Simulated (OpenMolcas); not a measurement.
# Ir²⁺ among point charges: CASSCF and CASPT2 levels and susceptibility, part 2 of 2

How does a field of 8 point charges split the states of Ir²⁺, and what χT follows?

OpenMolcas 26.06; ANO-RCC-VTZP, DKH2, active space 7 electrons in 5 orbitals (5d), orbitals: per spin and parity. Surroundings: 8 point charges of -1.2 e arranged as a cube (Oh), 2.01 Å from the ion. Earlier steps stand in the parts before.

## (6) CASPT2: IPEA 0.25, imaginary shift 0.1 (closed shells correlated: 5s 5p)

Input file a.inp:

```
>>> COPY JOB001 $Project.JobIph
&CASPT2
Multistate=10 1 2 3 4 5 6 7 8 9 10
NoMult
Frozen=14 16
IPEA=0.25
Imaginary=0.1
MaxIter=60
WThr=0.0 0.3 0.05
PrWF=0.5
NoMix
>>> COPY JOB002 $Project.JobIph
&CASPT2
Multistate=40 1 2 3 4 5 6 7 8 9 10 11 12 13 14 15 16 17 18 19 20 21 22
23 24 25 26 27 28 29 30 31 32 33 34 35 36 37 38 39 40
NoMult
Frozen=14 16
IPEA=0.25
Imaginary=0.1
MaxIter=60
WThr=0.0 0.3 0.05
PrWF=0.5
NoMix
```

Log:

```text
Orbital specifications:
      -----------------------

      Symmetry species                           1   2
                                                ag  au
      Frozen orbitals                           14  16
      Inactive orbitals                          1   3
      Active orbitals                            5   0
      Secondary orbitals                        22  23
      Deleted orbitals                           0   0
      Number of basis functions                 42  42
Type of calculation                        SS-CASPT2
      Fock operator                              state-specific
      IPEA shift                                 0.25
      Real shift                                 0.00
      Imaginary shift                            0.10
      The input orbitals will be transformed to quasi-canonical
Reference energy:      -17814.9223114735
      E2 (Non-variational):      -0.3943789026
      Shift correction:          -0.0002520098
      E2 (Variational):          -0.3946309123
      Total energy:          -17815.3169423859
      Residual norm:              0.0000007161
      Reference weight:           0.92608
      Contributions to the CASPT2 correlation energy
      Active & Virtual Only:         -0.1470206797
      One Inactive Excited:          -0.1713055973
      Two Inactive Excited:          -0.0760526256
Reference energy:      -17814.8817472816
      E2 (Non-variational):      -0.3913576579
      Shift correction:          -0.0002479298
      E2 (Variational):          -0.3916055878
      Total energy:          -17815.2733528693
      Residual norm:              0.0000001541
      Reference weight:           0.92763
      Contributions to the CASPT2 correlation energy
      Active & Virtual Only:         -0.1451278753
      One Inactive Excited:          -0.1706409439
      Two Inactive Excited:          -0.0755888388
::    CASPT2 Root  1     Total energy: -17815.31694239
::    CASPT2 Root  2     Total energy: -17815.27335287
::    CASPT2 Root  3     Total energy: -17815.27334524
::    CASPT2 Root  4     Total energy: -17815.27311608
::    CASPT2 Root  5     Total energy: -17815.25136742
::    CASPT2 Root  6     Total energy: -17815.25105059
::    CASPT2 Root  7     Total energy: -17815.25075549
::    CASPT2 Root  8     Total energy: -17815.21542938
::    CASPT2 Root  9     Total energy: -17815.21565059
::    CASPT2 Root 10     Total energy: -17815.21599965
Orbital specifications:
      -----------------------

      Symmetry species                           1   2
                                                ag  au
      Frozen orbitals                           14  16
      Inactive orbitals                          1   3
      Active orbitals                            5   0
      Secondary orbitals                        22  23
      Deleted orbitals                           0   0
      Number of basis functions                 42  42
Type of calculation                        SS-CASPT2
      Fock operator                              state-specific
      IPEA shift                                 0.25
      Real shift                                 0.00
      Imaginary shift                            0.10
      The input orbitals will be transformed to quasi-canonical
Reference energy:      -17814.8503107942
      E2 (Non-variational):      -0.4045915608
      Shift correction:          -0.0002950728
      E2 (Variational):          -0.4048866336
      Total energy:          -17815.2551974278
      Residual norm:              0.0000004443
      Reference weight:           0.92223
      Contributions to the CASPT2 correlation energy
      Active & Virtual Only:         -0.1555012272
      One Inactive Excited:          -0.1717723836
      Two Inactive Excited:          -0.0773179501
Reference energy:      -17814.8503107941
      E2 (Non-variational):      -0.4047115313
      Shift correction:          -0.0002972487
      E2 (Variational):          -0.4050087800
      Total energy:          -17815.2553195740
      Residual norm:              0.0000004436
      Reference weight:           0.92213
      Contributions to the CASPT2 correlation energy
      Active & Virtual Only:         -0.1555489571
      One Inactive Excited:          -0.1718445917
      Two Inactive Excited:          -0.0773179825
::    CASPT2 Root  1     Total energy: -17815.25519743
::    CASPT2 Root  2     Total energy: -17815.25531957
::    CASPT2 Root  3     Total energy: -17815.25096170
::    CASPT2 Root  4     Total energy: -17815.25097216
::    CASPT2 Root  5     Total energy: -17815.25091103
::    CASPT2 Root  6     Total energy: -17815.22959891
::    CASPT2 Root  7     Total energy: -17815.22959799
::    CASPT2 Root  8     Total energy: -17815.22978441
::    CASPT2 Root  9     Total energy: -17815.22162433
::    CASPT2 Root 10     Total energy: -17815.21384774
::    CASPT2 Root 11     Total energy: -17815.21384805
::    CASPT2 Root 12     Total energy: -17815.21356058
::    CASPT2 Root 13     Total energy: -17815.21016057
::    CASPT2 Root 14     Total energy: -17815.21014714
::    CASPT2 Root 15     Total energy: -17815.21013541
::    CASPT2 Root 16     Total energy: -17815.20240708
::    CASPT2 Root 17     Total energy: -17815.20344106
::    CASPT2 Root 18     Total energy: -17815.19648924
::    CASPT2 Root 19     Total energy: -17815.19648797
::    CASPT2 Root 20     Total energy: -17815.19642910
::    CASPT2 Root 21     Total energy: -17815.17351370
::    CASPT2 Root 22     Total energy: -17815.17351260
::    CASPT2 Root 23     Total energy: -17815.17346051
::    CASPT2 Root 24     Total energy: -17815.16773819
::    CASPT2 Root 25     Total energy: -17815.16778318
::    CASPT2 Root 26     Total energy: -17815.16775832
::    CASPT2 Root 27     Total energy: -17815.16771140
::    CASPT2 Root 28     Total energy: -17815.16442837
::    CASPT2 Root 29     Total energy: -17815.16425463
::    CASPT2 Root 30     Total energy: -17815.16426286
```

This run took 9.3 s in all on 1 thread of Arm Neoverse V1, shared host.

SS-CASPT2: lowest energy less the reference's lowest, -0.3946 hartree; reference weights 0.915 to 0.928.

States without spin-orbit coupling:

```csv
state,degeneracy,E (cm-1),free-ion L (%)
4A2,1,0,F (100)
4T2,3,9585,F (100)
2E,2,13538,G (67)
4T1,3,14460,F (83)
2T1,3,14484,G (50)
2T2,3,19156,G (46)
2A1,1,20920,G (100)
4T1,3,22222,P (83)
2T2,3,22648,H (62)
2T1,3,23439,H (55)
2E,2,25024,H (50)
2T1,3,26441,P (50)
2T2,3,31483,D (60)
2T1,3,32742,H (73)
2A2,1,32752,F (100)
2T2,3,33498,F (88)
2T1,3,37834,F (86)
2E,2,38108,D (40)
2E,2,50922,D (96)
2T2,3,51496,D (93)
```

With spin-orbit coupling:

| E (cm-1) | Degeneracy | Label | 2S+1 | g |
| --- | --- | --- | --- | --- |
| 0 | 4 | Γ8 | 4 |  |
| 5790 | 4 | Γ8 | 4 |  |
| 7400 | 2 | Γ6 | 4 | 3.24 3.24 3.24 |
| 11210 | 4 | Γ8 | 4 |  |
| 13650 | 2 | Γ7 | 4 | 3.10 3.10 3.10 |
| 14010 | 2 | Γ6 | 4 | 1.74 1.74 1.74 |
| 15050 | 2 | Γ7 | 4 | 1.37 1.37 1.37 |
| 15130 | 4 | Γ8 | 4 |  |
| 16210 | 4 | Γ8 | 4 |  |
| 17410 | 4 | Γ8 | 2 |  |
| 17730 | 2 | Γ6 | 2 | 3.00 3.00 3.00 |
| 20640 | 4 | Γ8 | 4 |  |
| 22140 | 4 | Γ8 | 4 |  |
| 22950 | 4 | Γ8 | 2 |  |
| 23630 | 4 | Γ8 | 2 |  |
| 24470 | 2 | Γ7 | 4 | 2.09 2.09 2.09 |
| 24650 | 2 | Γ6 | 4 | 2.05 2.05 2.05 |
| 25250 | 2 | Γ7 | 2 | 2.86 2.86 2.86 |
| 26570 | 2 | Γ6 | 2 | 1.52 1.52 1.52 |
| 26830 | 2 | Γ7 | 2 | 0.67 0.67 0.67 |
| 26840 | 4 | Γ8 | 2 |  |
| 28170 | 4 | Γ8 | 2 |  |
| 30600 | 2 | Γ6 | 2 | 1.54 1.54 1.54 |
| 31810 | 4 | Γ8 | 2 |  |

Powder χT (cm³ K/mol): 3.33 at 2 K, 3.34 at 5 K, 3.34 at 10 K, 3.34 at 20 K, 3.35 at 50 K, 3.36 at 100 K, 3.37 at 150 K, 3.39 at 200 K, 3.40 at 250 K, 3.41 at 300 K.

A ligand-field fit to the states below 45000 cm-1 gives 10Dq = -9264 cm-1, B = 562 cm-1 and C = 3136 cm-1 (C/B = 5.58), with a deviation of 431 cm-1.

## (7) The methods side by side

A. CASSCF
B. SS-CASPT2, IPEA 0.25, imaginary shift 0.1 (closed shells correlated: 5s 5p)

```csv
method,ground state,first state of that spin (cm-1),first gap with spin-orbit (cm-1),χT at 300 K
A,4A2,4T2 8903,5950.9,3.51
B,4A2,4T2 9585,5786.6,3.41
```

## (8) Results

The summary covers parts 1 to 2.

| quantity | value |
| --- | --- |
| method | SS-CASPT2, IPEA 0.25, imaginary shift 0.1 (closed shells correlated: 5s 5p) |
| spin-free ground state | 4A2, 1-fold in its orbital part |
| first state of the same spin within the active space | 4T2 at 9580 cm⁻¹ |
| lowest level | 4-fold Γ8 |
| next level | 5786.6 cm⁻¹ |
| χT at 300 K | 3.41 cm³ K/mol |
| effective moment at 300 K | 5.22 μB |

Cost by method:

```csv
method,time of its own steps,time with the reference
A. CASSCF,12 s,12 s
"B. SS-CASPT2, IPEA 0.25, imaginary shift 0.1, +5s 5p",9.3 s,21 s
```

Times are of one thread on a shared host.

In words: The spin-free ground state (4A2) comes to 100 % from free-ion F terms and keeps the highest spin of the shell. χT at 300 K is 3.41, against 1.88 cm³ K/mol for the spin alone, so orbital moment adds to it. A ligand-field fit to the states below 45000 cm-1 gives 10Dq = -9264 cm-1, B = 562 cm-1 and C = 3136 cm-1 (C/B = 5.58), with a deviation of 431 cm-1. CASPT2 does not keep the components of a term degenerate, and the means are used. The field of point charges can differ much from that of real complexes. With metal d orbitals alone active, the gaps between spin states are rough; where two lie within a few thousand cm-1, their order is open. Point charges carry no covalency, so the field is a model and not that of real ligands.
